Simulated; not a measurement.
**BN: a line through a two-coordinate scan**

One line of a two-coordinate grid on BN (F-43m, No. 216; 2 atoms in the cell): normal strain along z is varied, at engineering shear strain xz = −20 %.

Method: DFT PBE, scalar-relativistic, plane waves, PAW.

2 further runs of the same task are left out: 2 set aside as unsound or not needed.

**1. The system as given**

Symmetry: F-43m, No. 216, cubic system. Conventional cell: a = 3.624 Å, b = 3.624 Å, c = 3.624 Å, α = 90.00°, β = 90.00°, γ = 90.00°. Around B (site symmetry -43m) lie 4 N at 1.57 Å. N (site symmetry -43m) has 4 B at 1.57 Å as nearest neighbours.

Structure file:

```
B N
1.0
     0.00000    1.81208    1.81208
     1.81208    0.00000    1.81208
     1.81208    1.81208    0.00000
B N
1 1
Direct
  0.00000 0.00000 0.00000
  0.75000 0.75000 0.75000
```

It goes back to an entry of the Materials Project.

It is the result of an earlier relaxation at this level (volume 5.95 Å³/atom; gap on the mesh: 4.46 eV).

**2. Plan of the line**

The energy is mapped over two homogeneous strains; x, y and z are the crystal's own axes (z along the conventional c), which in the input's Cartesian frame point along (1.00, 0.00, 0.00), (0.00, 0.00, -1.00), (0.00, 1.00, 0.00).

- engineering shear strain xz: 7 values from −30 to 30 %
- normal strain along z: 7 values from −7.00 to 7.00 %

Nothing else is relaxed (fractional coordinates fixed). Energies count from the relaxed crystal. Points are written as (first, second).

**3. Point (−20 %, −7.00 %)**

The input, input.yaml:

```yaml
crystal:
  lattice:
    - [-0.1812081026, 1.6852353542, 1.812081026]
    - [1.812081026, -0.1812081026, 1.812081026]
    - [1.6308729234, 1.5040272516, 0.0]
  atoms:
    - { symbol: B, position: [0.0, 0.0, 0.0] }
    - { symbol: "N", position: [0.75, 0.75, 0.75] }
basis:
  ecutwfc: 520.0
kpoints:
  mp_grid: { grid: [12, 12, 12] }
hamiltonian:
  xc: pbe
  pseudopotentials: { kind: paw, paw: { folder: soft_1 } }
scf:
  occupations: { method: gaussian, width: 0.05 }
output:
  forces: true
  stress: true
  eigenvalues: true
```

Command:

```
> dft run input.yaml --threads 1 --pin off --max-ram 2048MiB --backend cpu --events-out ev --progress --plain --runs-dir out
```

Output (excerpt; [...] marks lines left out):

```text
Warning: RAYON_NUM_THREADS=1 ignored (pool sized by the plan → 1); use --threads N
[...]
Pseudopotentials: kind: paw
Pseudopotential: B, paw, valence charge 3, recommended cutoff 420 eV (normal), <dir>
Pseudopotential: N, paw, valence charge 5, recommended cutoff 420 eV (normal), <dir>
Functional definition: PBE
[...]
Crystal: 2 atoms, lattice volume = 10.948 Å³
Basis set: ecut = 520 eV, 297 PW (Γ), exchange–correlation on 40×40×36 points (8 copies of the dense FFT grid, shifted against one another)
Bands: 8, of which v1, the nominal top of the filled ones, is band 4 counted from 1 (3 counted from 0)
Symmetry: 2 space group operations
Space group: C2 (ITA 5), of the structure as read, at distance tolerance 2.2e-5 Å
k-points: 476 of 1728 (time reversal used)
[...]
SCF iter   1: F=—  HF=-542.220898 eV  |F-HF|=—  |Δ(HF+E_count)|=         —  Δρ=1.76e-1  dr2=2.71e0  ethr=3.10e-3  ⟨swp⟩=4.4  Hψ=24732  notcnv=0
[...]
SCF iter   7: F=-541.260181 eV  HF=-541.260181 eV  |F-HF|=3.55e-9  |Δ(HF+E_count)|=   4.44e-8  Δρ=8.18e-6  dr2=1.70e-9  ethr=4.59e-10  ⟨swp⟩=1.8  Hψ=12318  notcnv=0
[...]
SCF converged after 7 iterations
Free energy (F): -541.260181 eV
[...]
E sigma→0 (E₀):  -541.260181 eV
Fermi energy:    14.552126 eV
[...]
--- Forces (eV/Å), atoms counted from 1 ---
  atom   1  B      0.00000000     0.00000000     1.11475659
  atom   2  N     -0.00000000     0.00000000    -1.11475403
[...]
--- Stress (GPa, compression-positive) ---
       50.144276     119.053995       0.000000
      119.054004      86.813995       0.000000
        0.000000       0.000000      25.326858
  P = ⅓ Tr σ = 54.0950 GPa (540.950 kbar)
--- Band table (eV; the first three rows and the last of 476) ---
  k-point 0: bands = ["-8.7917", "11.6835", "11.9115", "13.4838", "18.5169", "18.8378", "25.0250", "27.8364"]
[...]
```

It took 13 s on 1 thread of Arm Neoverse N1, shared host; peak memory 0.35 GiB.

On the map this point reads 512 meV/atom.

**4. Grid point (−20 %, −4.67 %)**

Changes to input.yaml since step 3:

```diff
@@ -2,5 +2,5 @@
   lattice:
-    - [-0.1812081026, 1.6852353542, 1.812081026]
+    - [-0.1812081026, 1.7274568421, 1.812081026]
     - [1.812081026, -0.1812081026, 1.812081026]
-    - [1.6308729234, 1.5040272516, 0.0]
+    - [1.6308729234, 1.5462487395, 0.0]
   atoms:
```

Command:

```
> dft run input.yaml --threads 1 --pin off --max-ram 2048MiB --backend cpu --events-out ev --progress --plain --runs-dir out
```

Output (excerpt; [...] marks lines left out):

```text
[...]
SCF converged after 7 iterations
Free energy (F): -541.411433 eV
[...]
E sigma→0 (E₀):  -541.411433 eV
Fermi energy:    13.991982 eV
[...]
--- Forces (eV/Å), atoms counted from 1 ---
  atom   1  B      0.00000000    -0.00000000     0.86988509
  atom   2  N      0.00000000     0.00000000    -0.86988250
[...]
--- Stress (GPa, compression-positive) ---
       40.365817     109.695350      -0.000000
      109.695354      65.280903      -0.000000
       -0.000000      -0.000000      17.493594
  P = ⅓ Tr σ = 41.0468 GPa (410.468 kbar)
--- Band table (eV; the first three rows and the last of 476) ---
  k-point 0: bands = ["-8.9211", "11.3501", "11.5431", "12.9075", "17.9326", "18.4035", "24.3222", "26.9466"]
[...]
```

It took 14 s on 1 thread of Arm Neoverse N1, shared host; peak memory 0.35 GiB.

That is 436 meV/atom from the zero.

**5. Point (−20 %, −2.33 %)**

Changes to input.yaml since step 4:

```diff
@@ -2,5 +2,5 @@
   lattice:
-    - [-0.1812081026, 1.7274568421, 1.812081026]
+    - [-0.1812081026, 1.7698595381, 1.812081026]
     - [1.812081026, -0.1812081026, 1.812081026]
-    - [1.6308729234, 1.5462487395, 0.0]
+    - [1.6308729234, 1.5886514355, 0.0]
   atoms:
@@ -21 +21,5 @@
   eigenvalues: true
+  write_density: true
+  write_potential: true
+  elf: true
+  volumetric_format: npy
```

Command:

```
> dft run input.yaml --threads 1 --pin off --max-ram 2048MiB --backend cpu --events-out ev --progress --plain --runs-dir out
```

Output (excerpt; [...] marks lines left out):

```text
[...]
SCF converged after 7 iterations
Free energy (F): -541.525119 eV
[...]
E sigma→0 (E₀):  -541.525119 eV
Fermi energy:    13.459267 eV
[...]
--- Forces (eV/Å), atoms counted from 1 ---
  atom   1  B      0.00000000    -0.00000000     0.63279382
  atom   2  N      0.00000000     0.00000000    -0.63279052
[...]
--- Stress (GPa, compression-positive) ---
       32.057723     100.845004       0.000000
      100.845005      44.658906      -0.000000
        0.000000      -0.000000      10.929708
  P = ⅓ Tr σ = 29.2154 GPa (292.154 kbar)
--- Band table (eV; the first three rows and the last of 476) ---
  k-point 0: bands = ["-9.0425", "11.0371", "11.1900", "12.3508", "17.3821", "17.9968", "23.6632", "26.0839"]
[...]
```

Wall time 19 s (1 thread of Arm Neoverse N1, shared host); peak memory 0.35 GiB.

The maps below are laid out on this run's own conventional cell (a, b, c = 3.558, 3.624, 2.277 Å).

Density in a lattice plane of the grid's cell (edges 3.62 and 2.28 Å, at 0.000 of the third edge), which holds B and N.

Ten even steps from '0' (0.09 e/Å³) to '9' (3.77 e/Å³):
```
112221110000000000001111
223333221100000000000111
223455543210000000000011
124678876421000000000001
124799998632100000000001
124799998642100000000000
124699998632100000000001
124578876421000000000001
223455543210000000000011
123333221100000000000111
112221110000000000001111
011111100000000000001110
```
Columns run along the first of these edges and rows up along the second, over one cell in 24 and 12 even steps from the bottom left corner. Atoms in the plane (fractional): B at (0.00, 0.00), N at (0.25, 0.50).

ELF in the same plane.

Values, 8 rows by 12 columns:
```
0.15 0.53 0.74 0.61 0.41 0.22 0.07 0.03 0.08 0.24 0.33 0.14
0.65 0.91 0.91 0.83 0.74 0.60 0.26 0.06 0.05 0.14 0.25 0.33
0.69 0.84 0.69 0.42 0.60 0.74 0.53 0.14 0.04 0.06 0.13 0.33
0.61 0.72 0.35 0.02 0.39 0.76 0.64 0.20 0.03 0.03 0.07 0.26
0.69 0.84 0.70 0.42 0.59 0.74 0.53 0.14 0.03 0.06 0.13 0.33
0.65 0.91 0.92 0.83 0.74 0.60 0.27 0.06 0.05 0.14 0.25 0.32
0.15 0.54 0.74 0.61 0.41 0.23 0.07 0.03 0.08 0.24 0.33 0.14
0.02 0.09 0.37 0.26 0.11 0.04 0.02 0.03 0.10 0.29 0.35 0.07
```
Columns run along the first of these edges and rows up along the second, over one cell in 12 and 8 even steps from the bottom left corner. Atoms in the plane (fractional): B at (0.00, 0.00), N at (0.25, 0.50).

Both are smooth fields of the valence electrons: close to the nuclei they are not physical.

Maxima of ELF outside the ion cores: 0.93 on the B–N line, 0.7 Å from B.

That is 379 meV/atom from the zero.

**6. Changed: starting moments, mp_grid.grid [10, 10, 10], spin_polarized true, ecutwfc left out**

The input, input.yaml:

```yaml
crystal:
  lattice:
    - [-0.1812081026, 1.7698595381, 1.812081026]
    - [1.812081026, -0.1812081026, 1.812081026]
    - [1.6308729234, 1.5886514355, 0.0]
  atoms:
    - { symbol: B, position: [0.0, 0.0, 0.0], spin: 0.2 }
    - { symbol: "N", position: [0.75, 0.75, 0.75], spin: 0.2 }
kpoints:
  mp_grid: { grid: [10, 10, 10] }
hamiltonian:
  xc: pbe
  pseudopotentials: { kind: paw, paw: { folder: soft_1 } }
scf:
  occupations: { method: gaussian, width: 0.05 }
output:
  forces: true
  eigenvalues: true
  stress: true
magnetization:
  spin_polarized: true
```

Command:

```
> dft run input.yaml --threads 1 --pin off --max-ram 2048MiB --backend cpu --events-out ev --progress --plain --runs-dir out
```

Output (excerpt; [...] marks lines left out):

```text
Warning: RAYON_NUM_THREADS=1 ignored (pool sized by the plan → 1); use --threads N
[...]
[... 4 set-up lines as earlier in the session ...]
[...]
Crystal: 2 atoms, lattice volume = 11.504 Å³
Basis set: ecut = 420 eV, 223 PW (Γ), exchange–correlation on 36×36×32 points (8 copies of the dense FFT grid, shifted against one another)
Bands: 9, of which v1, the nominal top of the filled ones, is band 4 counted from 1 (3 counted from 0)
[... 1 set-up line as earlier in the session ...]
Space group: C2 (ITA 5), of the structure as read, at distance tolerance 2.3e-5 Å
Magnetic group: BNS 5.13 (UNI 20), of the structure as read, at distance tolerance 2.3e-5 Å
k-points: 282 of 1000 (time reversal used)
[...]
Starting moments: Σ|m| = 0.4 μB on 2 of 2 sites
[...]
WARN: the starting moments were not kept: the SCF closed with an absolute magnetisation of 4.6e-7 μB, where they sum to 0.4 μB in size (2 sites). That is at most 0.1 of that sum. Measured as dr2_m measures the in/out step, that magnetisation stands 1.2e-13 eV from none, at or under the [...]
SCF converged after 13 iterations
Magnetization: 0.0000 μB (4.0000 up, 4.0000 down)
Absolute magnetization: 0.0000 μB (∫|ρ↑−ρ↓|, with the PAW one-centre terms)
Spin contamination: 0.0000 ħ² per cell (⟨S²⟩ above its minimum at these occupations)
Per-site moments (μB) at R_I (Å): [(1.0104310070884274e-7, 0.6001555169520622), (-1.8561965500965568e-7, 0.6001555169520622)]
Free energy (F): -541.522067 eV
[...]
E sigma→0 (E₀):  -541.522067 eV
Fermi energy:    13.459081 eV
[...]
--- Forces (eV/Å), atoms counted from 1 ---
  atom   1  B      0.00000000    -0.00000000     0.63094748
  atom   2  N      0.00000000     0.00000000    -0.63094105
[...]
--- Stress (GPa, compression-positive) ---
       32.049560     100.822708       0.000000
      100.822710      44.649189      -0.000000
        0.000000      -0.000000      10.913286
  P = ⅓ Tr σ = 29.2040 GPa (292.040 kbar)
--- Band table (eV; the first three rows and the last of 564) ---
  k-point 0 ↑: bands = ["-9.0429", "11.0367", "11.1897", "12.3505", "17.3815", "17.9965", "23.6627", "26.0830", "36.5204"]
[...]
```

Wall time 17 s (1 thread of Arm Neoverse N1, shared host); peak memory 0.3 GiB.

```tsv
run	ending	energy change	pressure (GPa)	gap (eV)	force (eV/Å)	cycles	time
step 5	converged	0	29.2	2.22	0.63	7	19 s
variant	converged	+1.5 meV/atom	29.2	2.22	0.63	13	17 s
```

Changing the spin polarisation, k-point mesh and cutoff moves the energy by +1.5 meV/atom.

**7. Point (−20 %, 0.00 %)**

Changes to input.yaml since step 5:

```diff
@@ -2,5 +2,5 @@
   lattice:
-    - [-0.1812081026, 1.7698595381, 1.812081026]
+    - [-0.1812081026, 1.812081026, 1.812081026]
     - [1.812081026, -0.1812081026, 1.812081026]
-    - [1.6308729234, 1.5886514355, 0.0]
+    - [1.6308729234, 1.6308729234, 0.0]
   atoms:
@@ -21,5 +21 @@
   eigenvalues: true
-  write_density: true
-  write_potential: true
-  elf: true
-  volumetric_format: npy
```

Command:

```
> dft run input.yaml --threads 1 --pin off --max-ram 2048MiB --backend cpu --events-out ev --progress --plain --runs-dir out
```

Output (excerpt; [...] marks lines left out):

```text
[...]
SCF converged after 7 iterations
Free energy (F): -541.602081 eV
[...]
E sigma→0 (E₀):  -541.602081 eV
Fermi energy:    12.959044 eV
[...]
--- Forces (eV/Å), atoms counted from 1 ---
  atom   1  B      0.00000000     0.00000000     0.40603604
  atom   2  N     -0.00000000     0.00000000    -0.40603275
[...]
--- Stress (GPa, compression-positive) ---
       25.113923      92.553345       0.000000
       92.553345      25.113923      -0.000000
        0.000000      -0.000000       5.543543
  P = ⅓ Tr σ = 18.5905 GPa (185.905 kbar)
--- Band table (eV; the first three rows and the last of 280) ---
  k-point 0: bands = ["-9.1552", "10.7457", "10.8482", "11.8233", "16.8657", "17.6180", "23.0498", "25.2531"]
[...]
```

It took 8.3 s on 1 thread of Arm Neoverse N1, shared host; peak memory 0.31 GiB.

Energy on the map's scale: 341 meV/atom.

**8. The run at (−20 %, 2.33 %)**

Changes to input.yaml since step 7:

```diff
@@ -2,5 +2,5 @@
   lattice:
-    - [-0.1812081026, 1.812081026, 1.812081026]
+    - [-0.1812081026, 1.8543025139, 1.812081026]
     - [1.812081026, -0.1812081026, 1.812081026]
-    - [1.6308729234, 1.6308729234, 0.0]
+    - [1.6308729234, 1.6730944113, 0.0]
   atoms:
```

Command:

```
> dft run input.yaml --threads 1 --pin off --max-ram 2048MiB --backend cpu --events-out ev --progress --plain --runs-dir out
```

Output (excerpt; [...] marks lines left out):

```text
Warning: RAYON_NUM_THREADS=1 ignored (pool sized by the plan → 1); use --threads N
[...]
[... 4 set-up lines as earlier in the session ...]
[...]
Crystal: 2 atoms, lattice volume = 12.059 Å³
Basis set: ecut = 520 eV, 317 PW (Γ), exchange–correlation on 40×40×36 points (8 copies of the dense FFT grid, shifted against one another)
Bands: 8, of which v1, the nominal top of the filled ones, is band 4 counted from 1 (3 counted from 0)
[... 2 set-up lines as earlier in the session ...]
k-points: 476 of 1728 (time reversal used)
[...]
SCF iter   1: F=—  HF=-542.421374 eV  |F-HF|=—  |Δ(HF+E_count)|=         —  Δρ=1.52e-1  dr2=2.33e0  ethr=3.10e-3  ⟨swp⟩=4.3  Hψ=24661  notcnv=0
[...]
SCF iter   7: F=-541.644674 eV  HF=-541.644674 eV  |F-HF|=8.33e-10  |Δ(HF+E_count)|=   9.37e-8  Δρ=3.45e-6  dr2=8.49e-10  ethr=7.35e-10  ⟨swp⟩=2.4  Hψ=13169  notcnv=0
[...]
SCF converged after 7 iterations
Free energy (F): -541.644674 eV
[...]
E sigma→0 (E₀):  -541.644674 eV
Fermi energy:    12.491849 eV
[...]
--- Forces (eV/Å), atoms counted from 1 ---
  atom   1  B      0.00000000    -0.00000000     0.18907776
  atom   2  N     -0.00000000    -0.00000000    -0.18906739
[...]
--- Stress (GPa, compression-positive) ---
       19.337808      84.753984       0.000000
       84.753984       6.547852      -0.000000
        0.000000      -0.000000       1.170076
  P = ⅓ Tr σ = 9.0186 GPa (90.186 kbar)
--- Band table (eV; the first three rows and the last of 476) ---
  k-point 0: bands = ["-9.2604", "10.4734", "10.5051", "11.3321", "16.3770", "17.2621", "22.4757", "24.4477"]
[...]
```

Wall time 14 s (1 thread of Arm Neoverse N1, shared host); peak memory 0.36 GiB.

That is 319 meV/atom from the zero.

**9. Grid point (−20 %, 4.67 %)**

Changes to input.yaml since step 8:

```diff
@@ -2,5 +2,5 @@
   lattice:
-    - [-0.1812081026, 1.8543025139, 1.812081026]
+    - [-0.1812081026, 1.8967052099, 1.812081026]
     - [1.812081026, -0.1812081026, 1.812081026]
-    - [1.6308729234, 1.6730944113, 0.0]
+    - [1.6308729234, 1.7154971073, 0.0]
   atoms:
```

Command:

```
> dft run input.yaml --threads 1 --pin off --max-ram 2048MiB --backend cpu --events-out ev --progress --plain --runs-dir out
```

Output (excerpt; [...] marks lines left out):

```text
Warning: RAYON_NUM_THREADS=1 ignored (pool sized by the plan → 1); use --threads N
[...]
[... 4 set-up lines as earlier in the session ...]
[...]
Crystal: 2 atoms, lattice volume = 12.337 Å³
Basis set: ecut = 520 eV, 327 PW (Γ), exchange–correlation on 40×40×36 points (8 copies of the dense FFT grid, shifted against one another)
Bands: 8, of which v1, the nominal top of the filled ones, is band 4 counted from 1 (3 counted from 0)
[... 2 set-up lines as earlier in the session ...]
k-points: 476 of 1728 (time reversal used)
[...]
SCF iter   1: F=—  HF=-542.390938 eV  |F-HF|=—  |Δ(HF+E_count)|=         —  Δρ=1.47e-1  dr2=2.25e0  ethr=3.10e-3  ⟨swp⟩=4.3  Hψ=24645  notcnv=0
[...]
SCF iter   7: F=-541.654643 eV  HF=-541.654643 eV  |F-HF|=6.71e-9  |Δ(HF+E_count)|=   1.55e-7  Δρ=8.45e-6  dr2=3.76e-9  ethr=1.25e-9  ⟨swp⟩=5.0  Hψ=19194  notcnv=0
[...]
SCF converged after 7 iterations
Free energy (F): -541.654643 eV
[...]
E sigma→0 (E₀):  -541.654643 eV
Fermi energy:    12.061409 eV
[...]
--- Forces (eV/Å), atoms counted from 1 ---
  atom   1  B      0.00000000    -0.00000000    -0.01847235
  atom   2  N      0.00000000     0.00000000     0.01848197
[...]
--- Stress (GPa, compression-positive) ---
       14.571175      77.389010       0.000000
       77.389011     -11.120795      -0.000000
        0.000000      -0.000000      -2.324453
  P = ⅓ Tr σ = 0.3753 GPa (3.753 kbar)
--- Band table (eV; the first three rows and the last of 476) ---
  k-point 0: bands = ["-9.3588", "10.1431", "10.2178", "10.8894", "15.9103", "16.9251", "21.9357", "23.6618"]
[...]
```

It took 13 s on 1 thread of Arm Neoverse N1, shared host; peak memory 0.36 GiB.

Energy on the map's scale: 314 meV/atom.

**10. Point (−20 %, 7.00 %)**

Changes to input.yaml since step 9:

```diff
@@ -2,5 +2,5 @@
   lattice:
-    - [-0.1812081026, 1.8967052099, 1.812081026]
+    - [-0.1812081026, 1.9389266978, 1.812081026]
     - [1.812081026, -0.1812081026, 1.812081026]
-    - [1.6308729234, 1.7154971073, 0.0]
+    - [1.6308729234, 1.7577185952, 0.0]
   atoms:
```

Command:

```
> dft run input.yaml --threads 1 --pin off --max-ram 2048MiB --backend cpu --events-out ev --progress --plain --runs-dir out
```

Output (excerpt; [...] marks lines left out):

```text
Warning: RAYON_NUM_THREADS=1 ignored (pool sized by the plan → 1); use --threads N
[...]
[... 4 set-up lines as earlier in the session ...]
[...]
Crystal: 2 atoms, lattice volume = 12.614 Å³
Basis set: ecut = 520 eV, 335 PW (Γ), exchange–correlation on 40×40×36 points (8 copies of the dense FFT grid, shifted against one another)
Bands: 8, of which v1, the nominal top of the filled ones, is band 4 counted from 1 (3 counted from 0)
[... 2 set-up lines as earlier in the session ...]
k-points: 476 of 1728 (time reversal used)
[...]
SCF iter   1: F=—  HF=-542.332269 eV  |F-HF|=—  |Δ(HF+E_count)|=         —  Δρ=1.42e-1  dr2=2.18e0  ethr=3.10e-3  ⟨swp⟩=4.3  Hψ=24583  notcnv=0
[...]
SCF iter   7: F=-541.633658 eV  HF=-541.633658 eV  |F-HF|=5.37e-10  |Δ(HF+E_count)|=   3.78e-8  Δρ=2.92e-6  dr2=6.63e-10  ethr=2.54e-10  ⟨swp⟩=1.9  Hψ=12178  notcnv=0
[...]
SCF converged after 7 iterations
Free energy (F): -541.633658 eV
[...]
E sigma→0 (E₀):  -541.633658 eV
Fermi energy:    11.676417 eV
[...]
--- Forces (eV/Å), atoms counted from 1 ---
  atom   1  B      0.00000000    -0.00000000    -0.21449656
  atom   2  N     -0.00000000     0.00000000     0.21450574
[...]
--- Stress (GPa, compression-positive) ---
       10.727917      70.492658       0.000000
       70.492659     -27.752241      -0.000000
        0.000000      -0.000000      -5.019776
  P = ⅓ Tr σ = -7.3480 GPa (-73.480 kbar)
--- Band table (eV; the first three rows and the last of 476) ---
  k-point 0: bands = ["-9.4499", "9.7516", "9.9799", "10.5119", "15.4664", "16.6076", "21.4315", "22.8996"]
[...]
```

It took 14 s on 1 thread of Arm Neoverse N1, shared host; peak memory 0.36 GiB.

On the map this point reads 325 meV/atom.

**11. The line in numbers**

```
normal strain along z (%)  step  energy (meV/atom)  slope (meV/atom per %)  pressure (GPa)  band gap on the k-mesh (eV)  largest force on an atom (eV/Å)
                    −7.00     3                512                   −36.7              54                         2.14                             1.11
                    −4.67     4                436                   −28.3              41                         2.17                             0.87
                    −2.33     5                379                   −20.3              29                         2.22                             0.63
                     0.00     7                341                   −12.8              19                         2.27                             0.41
                     2.33     8                319                    −5.6               9                         2.32                             0.19
                     4.67     9                314                     1.3               0                         2.34                             0.02
                     7.00    10                325                     7.7              −7                         2.33                             0.21
```

Energies count from the relaxed crystal. Slopes come from the forces (and the stress, where the cell changes), not from differences of energies.

```tsv
run	outcome
step 6, run with starting moments, mp_grid.grid [10, 10, 10], spin_polarized true, ecutwfc left out (against step 5)	+1.5 meV/atom
```

What this shows: The lowest point of the line is at 4.67 %, 314 meV/atom from the zero. A fit to energies and slopes at the lowest point and its two neighbours puts the minimum at 4.233 %, with a curvature of about 2.9 meV/atom per %². Divided by the reference volume, that is a stiffness of about 770 GPa for this pattern of strain, with the ions clamped. The highest point computed, at −7.00 %, lies 197 meV/atom above the lowest. This is one cut through a surface in two coordinates; the map's lowest point lies off it. A rigid map gives upper bounds: relaxing the other coordinates can only lower a point.

These are semilocal Kohn-Sham gaps, which aren't the measured quantity. Such gaps usually fall short of the measured ones.
